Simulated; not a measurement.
# SiO2: relaxing cell and atoms and relaxing the atoms, part 2 of 2

The task, for SiO2: 4 runs in a chain (relaxing cell and atoms and relaxing the atoms).

DFT PBEsol, scalar-relativistic, plane waves, PAW. The steps go on from the part before.

### Step 4. Relaxing the atoms

Input file input.yaml:

```yaml
crystal:
  lattice:
    - [4.9135, 0.0, 0.0]
    - [-2.45675, 4.2552158, 0.0]
    - [0.0, 0.0, 5.405]
  atoms:
    - { symbol: Si, position: [0.46973, 0.0, 0.6666666667] }
    - { symbol: Si, position: [0.0, 0.46973, 0.3333333333] }
    - { symbol: Si, position: [0.53027, 0.53027, 0.0] }
    - { symbol: O, position: [0.41354, 0.26758, 0.78558] }
    - { symbol: O, position: [0.73242, 0.14596, 0.4522466667] }
    - { symbol: O, position: [0.85404, 0.58646, 0.1189133333] }
    - { symbol: O, position: [0.26758, 0.41354, 0.21442] }
    - { symbol: O, position: [0.14596, 0.73242, 0.5477533333] }
    - { symbol: O, position: [0.58646, 0.85404, 0.8810866667] }
scf:
  occupations: { method: fixed }
output:
  forces: true
  stress: true
  eigenvalues: true
kpoints:
  mp_grid: { grid: [5, 5, 4] }
hamiltonian:
  xc: pbesol
relax:
  f_tol: 0.002
  max_steps: 60
```

Started as:

```bash
$ dft run input.yaml --threads 4 --pin off --max-ram 16384MiB --backend cpu --events-out ev --progress --plain --runs-dir out
```

Log, cut to the lines that bear on the results:

```text
Warning: output.stress: scf.convergence.dr2_threshold = 4e-9 eV (the default of a walk held to its f_tol) is looser than the 9e-10 eV advised for a printed stress (1e-10 eV for each atom of the cell: 9). What an SCF threshold leaves in a stress goes as its square root, and in the free [...]
Warning: RAYON_NUM_THREADS=4 ignored (pool sized by the plan → 4); use --threads N
[...]
Pseudopotentials: kind: paw
Pseudopotential: Si, paw, valence charge 4, recommended cutoff 420 eV (normal), Si.paw
Pseudopotential: O, paw, valence charge 6, recommended cutoff 420 eV (normal), O.paw
[...]
    - { symbol: Si, position: [0.0, 0.46689376171209135, 0.3333333333333333] }
    - { symbol: Si, position: [0.5331062382879087, 0.5331062382879087, 3.262987045041127e-19] }
    - { symbol: O, position: [0.4109750323201545, 0.2727799345713735, 0.780712873321381] }
    - { symbol: O, position: [0.7272200654286265, 0.13819509774878094, 0.4473795399880476] }
    - { symbol: O, position: [0.861804902251219, 0.5890249676798456, 0.1140462066547143] }
    - { symbol: O, position: [0.2727799345713734, 0.4109750323201544, 0.21928712667861894] }
    - { symbol: O, position: [0.138195097748781, 0.7272200654286266, 0.5526204600119524] }
    - { symbol: O, position: [0.5890249676798456, 0.861804902251219, 0.8859537933452857] }
```

Run time: 7.8 s. Hardware: 4 threads of AMD EPYC 7R13 (Zen 3), shared host; peak memory 0.47 GiB.

The steps of the relaxation:

| step | E - E(step 1) (eV/cell) | largest force component (eV/Å) |
| --- | --- | --- |
| 1 | 0.0000 | 0.2538 |
| 2 | -0.0091 | 0.1976 |
| 3 | -0.0158 | 0.4603 |
| 4 | -0.0286 | 0.0242 |
| 5 | -0.0286 | 0.0239 |
| 6 | -0.0288 | 0.0022 |
| 7 | -0.0288 | 0.0000 |

Step 1 is the start.

### Step 5. Relaxing the atoms

Edit input.yaml of step 4 so:

```diff
@@ -2,5 +2,5 @@
   lattice:
-    - [4.9135, 0.0, 0.0]
-    - [-2.45675, 4.2552158, 0.0]
-    - [0.0, 0.0, 5.405]
+    - [4.92937, 0.0, 0.0]
+    - [-2.464685, 4.2689596, 0.0]
+    - [0.0, 0.0, 5.4137]
   atoms:
@@ -21,2 +21,6 @@
   eigenvalues: true
+  write_density: true
+  write_potential: true
+  elf: true
+  volumetric_format: npy
 kpoints:
```

Started as:

```bash
$ dft run input.yaml --threads 4 --pin off --max-ram 16384MiB --backend cpu --events-out ev --progress --plain --runs-dir out
```

Log:

```text
Warning: output.stress: scf.convergence.dr2_threshold = 4e-9 eV (the default of a walk held to its f_tol) is looser than the 9e-10 eV advised for a printed stress (1e-10 eV for each atom of the cell: 9). What an SCF threshold leaves in a stress goes as its square root, and in the free energy as the threshold itself, and one threshold admits the most on a small cell: of the crystals measured, under no hybrid functional and no lock of the moments, on runs that ended without the residual-converged pass, on stresses that held no estimate of that error, the worst erred by over 100 MPa in a component at 1e-7 eV an atom and by under 5 at 1e-10. Every solve of this run answers to scf.convergence.dr2_threshold, and the tensor of one is reported: a single SCF on the reported geometry and on this run's grids (its basis.xc_grid and basis.ecutrho_ratio typed), with scf.convergence.dr2_threshold at 9e-10 eV or tighter, prints it and tightens no other solve. Else set scf.convergence.dr2_threshold to 9e-10 eV or tighter. The threshold is an SCF's pass mark: one that does not reach it within its budget of iterations ends unconverged, or closes short of it on a stop that the run arms, and scf.convergence.dr2_threshold's page says what that costs each kind of run
Warning: RAYON_NUM_THREADS=4 ignored (pool sized by the plan → 4); use --threads N
[... 7 set-up lines as earlier in the session ...]
Crystal: 9 atoms, lattice volume = 113.922 Å³
Basis set: ecut = 420 eV, 2209 PW (Γ), exchange–correlation on 72×72×80 points (8 copies of the dense FFT grid, shifted against one another)
Bands: 33, of which v1, the nominal top of the filled ones, is band 24 counted from 1 (23 counted from 0)
[... 2 set-up lines as earlier in the session ...]
k-points: 17 of 100 (time reversal used)
[... 10 set-up lines as earlier in the session ...]
SCF iter   1: F=—  HF=-5239.863621 eV  |F-HF|=—  |Δ(HF+E_count)|=         —  Δρ=1.22e-2  dr2=1.29e-1  ethr=1.77e-3  ⟨swp⟩=4.9  Hψ=2568  notcnv=0  defer=103
preconditioner: auto → Resta (q_TF=auto, 2.362 Å⁻¹)  ε∞=3.1  [insulator: Δε(μ)=5.720 eV  Ē_g=16.745 eV  n_scr=22 (ndim 8)  ℏωp=24.1 eV  f_vac=0.114  ε∞_Penn≈3.1]
SCF iter   2: F=—  HF=-5239.826758 eV  |F-HF|=—  |Δ(HF+E_count)|=   3.69e-2  Δρ=1.68e-3  dr2=1.20e-3  ethr=2.70e-4  ⟨swp⟩=2.0  Hψ=1004  notcnv=0  defer=116
SCF iter   3: F=—  HF=-5239.827105 eV  |F-HF|=—  |Δ(HF+E_count)|=   3.47e-4  Δρ=7.71e-4  dr2=4.41e-4  ethr=2.49e-6  ⟨swp⟩=2.0  Hψ=863  notcnv=0  defer=118
SCF iter   4: F=—  HF=-5239.827347 eV  |F-HF|=—  |Δ(HF+E_count)|=   2.42e-4  Δρ=1.61e-4  dr2=2.80e-5  ethr=9.19e-7  ⟨swp⟩=2.3  Hψ=798  notcnv=0  defer=118
SCF iter   5: F=—  HF=-5239.827374 eV  |F-HF|=—  |Δ(HF+E_count)|=   2.72e-5  Δρ=2.28e-5  dr2=9.23e-7  ethr=5.83e-8  ⟨swp⟩=3.0  Hψ=1097  notcnv=0  defer=86
SCF iter   6: F=-5239.827376 eV  HF=-5239.827376 eV  |F-HF|=4.86e-8  |Δ(HF+E_count)|=   2.23e-6  Δρ=3.60e-6  dr2=1.49e-8  ethr=2.08e-10  ⟨swp⟩=19.2  Hψ=5188  notcnv=0
SCF 1 converged in 6 iterations: F = -5239.827376 eV  dr2 = 1.49e-8
relax step   1: F+E_penalty+E_count = -5239.82737599 eV  Δ(F+E_penalty+E_count) = +0.000e0 eV  max|allowed force component| = 1.642e-1 eV/Å  Δτ_max = 0.0000 Å  (6 SCF iters, dr2 threshold 1.00e-7 eV, accepted)
[... 2 set-up lines as earlier in the session ...]
iter 1 solved again at ethr=8.97e-7 eV; its pass at ethr=3.10e-3 eV (dr2=4.30e-4 eV) is discarded
SCF iter   1: F=—  HF=-5239.831374 eV  |F-HF|=—  |Δ(HF+E_count)|=         —  Δρ=7.59e-4  dr2=4.63e-4  ethr=8.97e-7  ⟨swp⟩=2.9  Hψ=1902  notcnv=0  defer=118
preconditioner: auto → Resta (q_TF=auto, 2.362 Å⁻¹)  ε∞=3.1  [insulator: Δε(μ)=5.818 eV  Ē_g=16.807 eV  n_scr=22 (ndim 8)  ℏωp=24.1 eV  f_vac=0.108  ε∞_Penn≈3.1]
SCF iter   2: F=—  HF=-5239.831222 eV  |F-HF|=—  |Δ(HF+E_count)|=   1.51e-4  Δρ=3.44e-4  dr2=1.04e-4  ethr=8.97e-7  ⟨swp⟩=2.9  Hψ=977  notcnv=0  defer=118
SCF iter   3: F=—  HF=-5239.831188 eV  |F-HF|=—  |Δ(HF+E_count)|=   3.39e-5  Δρ=1.09e-4  dr2=9.37e-6  ethr=2.18e-7  ⟨swp⟩=2.2  Hψ=800  notcnv=0  defer=119
SCF iter   4: F=-5239.831187 eV  HF=-5239.831186 eV  |F-HF|=2.99e-7  |Δ(HF+E_count)|=   1.98e-6  Δρ=2.43e-5  dr2=4.70e-7  ethr=3.51e-9  ⟨swp⟩=16.4  Hψ=4980  notcnv=0
SCF 2 converged in 4 iterations: F = -5239.831187 eV  dr2 = 4.70e-7
relax step   2: F+E_penalty+E_count = -5239.83118678 eV  Δ(F+E_penalty+E_count) = -3.811e-3 eV  max|allowed force component| = 1.296e-1 eV/Å  Δτ_max = 0.0044 Å  (4 SCF iters, dr2 threshold 1.68e-6 eV, accepted)
SCF iter   1: F=—  HF=-5239.841679 eV  |F-HF|=—  |Δ(HF+E_count)|=         —  Δρ=3.40e-3  dr2=9.57e-3  ethr=1.95e-4  ⟨swp⟩=3.2  Hψ=1408  notcnv=0  defer=118
preconditioner: auto → Resta (q_TF=auto, 2.362 Å⁻¹)  ε∞=3.1  [insulator: Δε(μ)=5.753 eV  Ē_g=16.711 eV  n_scr=22 (ndim 8)  ℏωp=24.1 eV  f_vac=0.104  ε∞_Penn≈3.1]
SCF iter   2: F=—  HF=-5239.838634 eV  |F-HF|=—  |Δ(HF+E_count)|=   3.05e-3  Δρ=1.52e-3  dr2=2.21e-3  ethr=1.99e-5  ⟨swp⟩=3.0  Hψ=1034  notcnv=0  defer=118
SCF iter   3: F=—  HF=-5239.837868 eV  |F-HF|=—  |Δ(HF+E_count)|=   7.66e-4  Δρ=5.06e-4  dr2=1.97e-4  ethr=4.60e-6  ⟨swp⟩=2.0  Hψ=855  notcnv=0  defer=119
SCF iter   4: F=—  HF=-5239.837814 eV  |F-HF|=—  |Δ(HF+E_count)|=   5.43e-5  Δρ=1.22e-4  dr2=1.10e-5  ethr=4.11e-7  ⟨swp⟩=2.0  Hψ=820  notcnv=0  defer=107
SCF iter   5: F=-5239.837820 eV  HF=-5239.837819 eV  |F-HF|=5.37e-7  |Δ(HF+E_count)|=   5.48e-6  Δρ=1.85e-5  dr2=3.40e-7  ethr=2.19e-9  ⟨swp⟩=15.1  Hψ=5060  notcnv=0
SCF 3 converged in 5 iterations: F = -5239.837820 eV  dr2 = 3.40e-7
relax step   3: F+E_penalty+E_count = -5239.83781976 eV  Δ(F+E_penalty+E_count) = -6.633e-3 eV  max|allowed force component| = 1.400e-1 eV/Å  Δτ_max = 0.0200 Å  (5 SCF iters, dr2 threshold 1.05e-6 eV, accepted)
SCF iter   1: F=—  HF=-5239.839622 eV  |F-HF|=—  |Δ(HF+E_count)|=         —  Δρ=8.91e-4  dr2=7.59e-4  ethr=1.02e-5  ⟨swp⟩=3.1  Hψ=1312  notcnv=0  defer=118
preconditioner: auto → Resta (q_TF=auto, 2.362 Å⁻¹)  ε∞=3.1  [insulator: Δε(μ)=5.765 eV  Ē_g=16.722 eV  n_scr=22 (ndim 8)  ℏωp=24.1 eV  f_vac=0.104  ε∞_Penn≈3.1]
SCF iter   2: F=—  HF=-5239.839358 eV  |F-HF|=—  |Δ(HF+E_count)|=   2.65e-4  Δρ=4.33e-4  dr2=1.88e-4  ethr=1.58e-6  ⟨swp⟩=1.0  Hψ=697  notcnv=0  defer=118
SCF iter   3: F=-5239.839284 eV  HF=-5239.839284 eV  |F-HF|=6.70e-8  |Δ(HF+E_count)|=   7.31e-5  Δρ=4.77e-5  dr2=1.59e-6  ethr=2.54e-8  ⟨swp⟩=15.2  Hψ=5510  notcnv=0
SCF 4 converged in 3 iterations: F = -5239.839284 eV  dr2 = 1.59e-6
relax step   4: F+E_penalty+E_count = -5239.83928439 eV  Δ(F+E_penalty+E_count) = -1.465e-3 eV  max|allowed force component| = 5.064e-3 eV/Å  Δτ_max = 0.0046 Å  (3 SCF iters, dr2 threshold 1.22e-5 eV, accepted)
iter 1 solved again at ethr=3.31e-9 eV; its pass at ethr=3.10e-3 eV (dr2=1.59e-6 eV) is discarded
SCF iter   1: F=—  HF=-5239.839292 eV  |F-HF|=—  |Δ(HF+E_count)|=         —  Δρ=4.77e-5  dr2=1.59e-6  ethr=3.31e-9  ⟨swp⟩=1.0  Hψ=1530  notcnv=0
preconditioner: auto → Resta (q_TF=auto, 2.362 Å⁻¹)  ε∞=3.1  [insulator: Δε(μ)=5.765 eV  Ē_g=16.722 eV  n_scr=22 (ndim 8)  ℏωp=24.1 eV  f_vac=0.103  ε∞_Penn≈3.1]
SCF iter   2: F=—  HF=-5239.839284 eV  |F-HF|=—  |Δ(HF+E_count)|=   7.06e-6  Δρ=2.33e-5  dr2=4.80e-7  ethr=3.31e-9  ⟨swp⟩=2.0  Hψ=819  notcnv=0
SCF iter   3: F=—  HF=-5239.839285 eV  |F-HF|=—  |Δ(HF+E_count)|=   1.55e-7  Δρ=8.46e-6  dr2=7.39e-8  ethr=1.00e-9  ⟨swp⟩=2.9  Hψ=959  notcnv=0
SCF iter   4: F=—  HF=-5239.839285 eV  |F-HF|=—  |Δ(HF+E_count)|=   1.66e-8  Δρ=2.03e-6  dr2=7.07e-9  ethr=1.54e-10  ⟨swp⟩=2.0  Hψ=818  notcnv=0
SCF iter   5: F=-5239.839285 eV  HF=-5239.839285 eV  |F-HF|=4.37e-10  |Δ(HF+E_count)|=   7.42e-9  Δρ=3.97e-7  dr2=2.08e-10  ethr=8.33e-12  ⟨swp⟩=8.1  Hψ=3342  notcnv=0
SCF 5 converged in 5 iterations: F = -5239.839285 eV  dr2 = 2.08e-10
relax step   5: F+E_penalty+E_count = -5239.83928465 eV  Δ(F+E_penalty+E_count) = -2.547e-7 eV  max|allowed force component| = 5.324e-3 eV/Å  Δτ_max = 0.0000 Å  (5 SCF iters, accepted)
SCF iter   1: F=—  HF=-5239.839334 eV  |F-HF|=—  |Δ(HF+E_count)|=         —  Δρ=2.66e-4  dr2=5.30e-5  ethr=2.65e-6  ⟨swp⟩=2.7  Hψ=1311  notcnv=0  defer=118
preconditioner: auto → Resta (q_TF=auto, 2.362 Å⁻¹)  ε∞=3.1  [insulator: Δε(μ)=5.763 eV  Ē_g=16.720 eV  n_scr=22 (ndim 8)  ℏωp=24.1 eV  f_vac=0.103  ε∞_Penn≈3.1]
SCF iter   2: F=—  HF=-5239.839313 eV  |F-HF|=—  |Δ(HF+E_count)|=   2.04e-5  Δρ=1.40e-4  dr2=1.53e-5  ethr=1.10e-7  ⟨swp⟩=1.1  Hψ=721  notcnv=0  defer=118
SCF iter   3: F=—  HF=-5239.839310 eV  |F-HF|=—  |Δ(HF+E_count)|=   3.39e-6  Δρ=2.69e-5  dr2=5.46e-7  ethr=3.19e-8  ⟨swp⟩=2.0  Hψ=820  notcnv=0  defer=47
SCF iter   4: F=—  HF=-5239.839308 eV  |F-HF|=—  |Δ(HF+E_count)|=   2.10e-6  Δρ=8.43e-6  dr2=6.18e-8  ethr=1.14e-9  ⟨swp⟩=2.0  Hψ=884  notcnv=0  defer=47
SCF iter   5: F=—  HF=-5239.839308 eV  |F-HF|=—  |Δ(HF+E_count)|=   3.46e-8  Δρ=1.76e-6  dr2=5.91e-9  ethr=1.29e-10  ⟨swp⟩=3.0  Hψ=984  notcnv=0  defer=47
SCF iter   6: F=-5239.839308 eV  HF=-5239.839308 eV  |F-HF|=3.05e-10  |Δ(HF+E_count)|=   6.57e-9  Δρ=4.67e-7  dr2=2.20e-10  ethr=8.33e-12  ⟨swp⟩=12.2  Hψ=3626  notcnv=0
SCF 6 converged in 6 iterations: F = -5239.839308 eV  dr2 = 2.20e-10
relax step   6: F+E_penalty+E_count = -5239.83930763 eV  Δ(F+E_penalty+E_count) = -2.298e-5 eV  max|allowed force component| = 3.340e-3 eV/Å  Δτ_max = 0.0017 Å  (6 SCF iters, accepted)
SCF iter   1: F=—  HF=-5239.839315 eV  |F-HF|=—  |Δ(HF+E_count)|=         —  Δρ=5.51e-5  dr2=1.80e-6  ethr=4.15e-8  ⟨swp⟩=2.0  Hψ=1243  notcnv=0  defer=90
preconditioner: auto → Resta (q_TF=auto, 2.362 Å⁻¹)  ε∞=3.1  [insulator: Δε(μ)=5.764 eV  Ē_g=16.721 eV  n_scr=22 (ndim 8)  ℏωp=24.1 eV  f_vac=0.103  ε∞_Penn≈3.1]
SCF iter   2: F=—  HF=-5239.839310 eV  |F-HF|=—  |Δ(HF+E_count)|=   5.07e-6  Δρ=2.88e-5  dr2=5.21e-7  ethr=3.76e-9  ⟨swp⟩=1.4  Hψ=809  notcnv=0  defer=44
SCF iter   3: F=—  HF=-5239.839310 eV  |F-HF|=—  |Δ(HF+E_count)|=   7.57e-8  Δρ=8.30e-6  dr2=5.39e-8  ethr=1.09e-9  ⟨swp⟩=2.5  Hψ=915  notcnv=0  defer=44
SCF iter   4: F=-5239.839310 eV  HF=-5239.839310 eV  |F-HF|=2.48e-9  |Δ(HF+E_count)|=   1.13e-8  Δρ=1.84e-6  dr2=2.86e-9  ethr=9.14e-12  ⟨swp⟩=9.4  Hψ=3934  notcnv=0
SCF 7 converged in 4 iterations: F = -5239.839310 eV  dr2 = 2.86e-9
relax step   7: F+E_penalty+E_count = -5239.83931010 eV  Δ(F+E_penalty+E_count) = -2.464e-6 eV  max|allowed force component| = 2.711e-5 eV/Å  Δτ_max = 0.0004 Å  (4 SCF iters, accepted)
SCF converged after 4 iterations
Free energy (F): -5239.839310 eV
Harris-Foulkes:  -5239.839310 eV  (|F-HF|=2.48e-9)
Internal energy: -5239.839310 eV  (E = F + TS)
E sigma→0 (E₀):  -5239.839310 eV
Fermi energy:    2.382293 eV
--- Per-component energies (eV) ---
  E_band       = -209.739858
  E_kinetic    = 1202.646573
  E_local      = -2928.982788  (includes V_loc(G=0)·N_el)
  E_nonlocal   = 362.981147
  E_hartree    = 1044.551197
  E_xc         = -604.649407
  E_vxc        = -706.014417  (∫ρ·V_xc dr)
  E_paw        = -2417.619442  (= ΣΔE_a)
  E_vpaw       = -229.487991  (= ΣTr[D̂ρ^β])
  E_aug_tail   = 0.015542  (compensation charges beyond the density's cutoff)
  E_ewald      = -1899.088541
  E_core_change = 0.306409  (= ΣΔE_core)
  E_smearing   = -0.000000  (= −TS)
  E_closure    = 0.000000  (closes the sum)
  Σ components = -5239.839310   (vs F -5239.839310, Δ=0.00e0)
--- Forces (eV/Å), atoms counted from 1 ---
  atom   1  Si     0.00002711    -0.00000000     0.00000000
  atom   2  Si    -0.00001355     0.00002347     0.00000000
  atom   3  Si    -0.00001355    -0.00002347    -0.00000000
  atom   4  O     -0.00000138    -0.00001976    -0.00000540
  atom   5  O      0.00001781     0.00000869    -0.00000540
  atom   6  O     -0.00001643     0.00001108    -0.00000540
  atom   7  O     -0.00001643    -0.00001108     0.00000540
  atom   8  O     -0.00000138     0.00001976     0.00000540
  atom   9  O      0.00001781    -0.00000869     0.00000540
  max |Σ_I F_I| component: 8.53e-17 eV/Å
--- Stress (GPa, compression-positive) ---
        0.388900       0.000000       0.000000
       -0.000000       0.388900       0.000000
        0.000000       0.000000       0.577046
  P = ⅓ Tr σ = 0.4516 GPa (4.516 kbar)
--- Band table (eV; the first three rows and the last of 17) ---
  k-point 0: bands = ["-16.8800", "-15.3500", "-15.3500", "-14.6992", "-14.6901", "-14.6901", "-5.7761", "-5.7761", "-2.9790", "-2.9636", "-2.7715", "-2.7715", "-0.5275", "-0.5275", "-0.2849", "-0.0354", "0.9558", "0.9558", "0.9859", "1.3759", "1.3759", "1.6355", "2.0923", "2.0923", "8.1463", "11.4721", "11.4721", "11.9924", "11.9924", "13.2031", "13.7758", "14.4570", "14.6883"]
  k-point 1: bands = ["-16.7577", "-15.9058", "-14.8986", "-14.7003", "-14.7002", "-14.6760", "-6.5628", "-4.7488", "-3.2097", "-3.0612", "-3.0257", "-2.3918", "-0.6131", "-0.2811", "-0.2085", "0.1583", "0.6692", "0.8320", "0.9215", "0.9414", "1.2918", "1.7968", "2.1869", "2.2881", "8.7526", "11.3309", "11.3981", "11.4615", "12.4457", "12.9632", "13.4197", "14.2333", "14.2840"]
  k-point 2: bands = ["-16.4116", "-16.4116", "-14.7206", "-14.7022", "-14.7022", "-14.6691", "-6.8596", "-3.7998", "-3.7998", "-3.1502", "-3.1502", "-2.1858", "-0.3183", "-0.3183", "-0.2113", "0.3995", "0.3995", "0.6130", "0.6130", "0.9263", "1.1593", "2.1406", "2.1406", "2.3162", "10.1116", "10.1116", "11.2573", "11.9019", "11.9019", "12.8931", "13.7740", "13.7740", "13.8302"]
  k-point 16: bands = ["-16.2983", "-15.8031", "-15.5119", "-14.7968", "-14.7363", "-14.7334", "-5.5583", "-4.9473", "-4.0634", "-2.7559", "-2.6159", "-2.5028", "-0.8589", "-0.6072", "-0.1967", "0.3613", "0.4330", "0.6545", "1.3193", "1.3856", "1.5094", "1.5877", "1.7766", "2.0256", "11.0287", "11.7269", "11.9444", "12.0577", "12.2790", "12.6890", "12.8478", "13.3282", "13.6860"]
--- Relaxed structure (7 steps of the walk, 7 accepted, 0 SCFs on fresh bases) ---
  F+E_penalty+E_count = -5239.83931010 eV   max|allowed force component| = 2.711e-5 eV/Å
  atoms:
    - { symbol: Si, position: [0.4681992035328611, -7.337009216535156e-20, 0.6666666666666666] }
    - { symbol: Si, position: [5.551115123125783e-17, 0.4681992035328612, 0.3333333333333333] }
    - { symbol: Si, position: [0.531800796467139, 0.5318007964671388, 2.1624916710321517e-19] }
    - { symbol: O, position: [0.4116228415718076, 0.2705356643938399, 0.782460167919295] }
    - { symbol: O, position: [0.72946433560616, 0.1410871771779676, 0.4491268345859616] }
    - { symbol: O, position: [0.8589128228220324, 0.5883771584281924, 0.11579350125262823] }
    - { symbol: O, position: [0.2705356643938399, 0.41162284157180756, 0.21753983208070513] }
    - { symbol: O, position: [0.1410871771779676, 0.72946433560616, 0.5508731654140384] }
    - { symbol: O, position: [0.5883771584281925, 0.8589128228220325, 0.8842064987473717] }
```

Run time: 8 s. Hardware: 4 threads of AMD EPYC 7R13 (Zen 3), shared host; peak memory 0.48 GiB.

Step by step:

```
step  E - E(step 1) (eV/cell)  largest force component (eV/Å)
   1                   0.0000                          0.1642
   2                  -0.0038                          0.1296
   3                  -0.0104                          0.1400
   4                  -0.0119                          0.0051
   5                  -0.0119                          0.0053
   6                  -0.0119                          0.0033
   7                  -0.0119                          0.0000
```

Step 1 is the start.

Density in a lattice plane of the grid's cell (edges 4.93 and 5.41 Å, at 0.141 of the third edge), which holds O.

Values in e/Å³, 12 rows by 10 columns:
```
0.01 0.03 0.13 0.39 0.42 0.19 0.11 0.12 0.08 0.03
0.02 0.05 0.32 1.43 1.62 0.56 0.20 0.15 0.09 0.03
0.01 0.06 0.36 1.76 2.17 0.82 0.26 0.16 0.08 0.03
0.02 0.03 0.17 0.60 0.87 0.47 0.30 0.31 0.16 0.05
0.03 0.02 0.05 0.14 0.24 0.31 0.72 1.27 0.77 0.18
0.06 0.02 0.02 0.04 0.09 0.29 1.49 5.34 3.78 0.53
0.08 0.03 0.02 0.02 0.04 0.20 1.43 6.19 4.38 0.62
0.07 0.07 0.06 0.03 0.02 0.09 0.47 1.60 1.17 0.28
0.08 0.12 0.11 0.05 0.02 0.03 0.10 0.19 0.18 0.09
0.06 0.11 0.10 0.05 0.02 0.02 0.03 0.04 0.04 0.04
0.03 0.05 0.06 0.04 0.03 0.02 0.03 0.03 0.03 0.02
0.02 0.03 0.05 0.09 0.09 0.06 0.05 0.06 0.05 0.02
```
Columns run along the first of these edges and rows up along the second, over one cell in 10 and 12 even steps from the bottom left corner. Atoms in the plane (fractional): O at (0.73, 0.45).

ELF in the same plane.

Ten even steps from ' ' (0.00) to '@' (0.84):
```
        ..--++****++--..    ..::----::..    
      ::++##%%%%%%##**--......::--==--::    
    ..==##%%@@@@@@@@%%**--....::------::    
    ::++%%@@@@@@@@@@@@##++::::::::::....    
    ::++%%@@@@@@@@@@@@%%++::........        
    ..--**%%%%@@@@@@%%**--....::::....      
      ..--++**##%%##**--::::==****++==::..  
        ..::--======::::--**%%@@@@%%##**==::
..            ......::--**@@@@@@@@@@@@%%##==
::                ..::++%%@@@@##**##@@@@%%++
..                  ::++%%@@@@**--**@@@@%%++
                    ::++##@@@@%%##%%@@@@##--
    ........        ..--**%%@@@@@@@@@@%%++..
  ..::====--..        ..==**%%@@@@%%##++::  
..::==++++==--..        ..--==++**++==::    
..--++**++==--..            ..........      
..--==++==--::                              
  ::::::::..                                
                                            
            ..::::::..        ........      
```
Columns run along the first of these edges and rows up along the second, over one cell in 22 and 20 even steps from the bottom left corner. Atoms in the plane (fractional): O at (0.73, 0.45).

Both are smooth fields of the valence electrons: close to the nuclei they are not physical.

The highest ELF values outside the cores: 0.86 beside O, off the lines to its neighbours, 0.6 Å from O; 0.86 on the O–Si line, 0.7 Å from O.

### Step 6. The runs side by side

The summary covers parts 1 to 2.

```
step  volume (Å³/atom)  pressure (GPa)  energy above the lowest (meV/atom)  gap on the mesh (eV)   time
   2             12.82             0.0                                 0.0                  5.73   10 s
   3             12.80             0.0                                 0.2                  5.74  5.3 s
   4             12.56             0.7                                 0.6                  5.79  7.8 s
   5             12.66             0.5                                 0.3                  5.76    8 s
```

| quantity | value |
| --- | --- |
| relaxed cell, step 2 | a = 4.948 Å, b = 4.948 Å, c = 5.441 Å, α = 90.00°, β = 90.00°, γ = 120.00° |

What this shows: The values hold for the settings typed; their convergence was not tested in this session.

These are semilocal Kohn-Sham gaps, which aren't the measured quantity. Such gaps usually fall short of the measured ones.
